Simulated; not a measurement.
## MoPd: the effect of functional

MoPd:

```
CELL_PARAMETERS angstrom
1.35934 0.78482 4.54995
-1.35934 0.78482 4.54995
0.00000 -1.56963 4.54995
ATOMIC_POSITIONS crystal
Pd 0.50000 0.50000 0.50000
Mo 0.00000 0.00000 0.00000
```

The cell comes from a database or a generator and needn't be the stable form of this composition.

The cell isn't the ideal one: volume scaled by 0.94.

Alike in all runs:

* Program: an electronic-structure code
* Task: single point
* Potentials or basis: all-electron LAPW, scalar-relativistic
* Cutoff: 274 eV (chosen from the basis error)
* Basis error allowed: 0.001 eV/atom
* k mesh: 11 × 11 × 11
* Occupations: fermi-dirac, width 0.05 eV
* Spin: no spin polarisation

| functional | pressure (GPa) |
| --- | --- |
| LDA | -0.9 |
| PBEsol | 4.5 |
| r2SCAN | ? |

Question: What does the run with functional r2SCAN give?

Answer: Pressure 9.6 GPa.

Timing: 3 timed runs behind this (inputs of 2 atoms) took 74 to 77 s of wall time each, on one thread of Arm Neoverse V1. The hosts were shared with other jobs. The program was a development build.
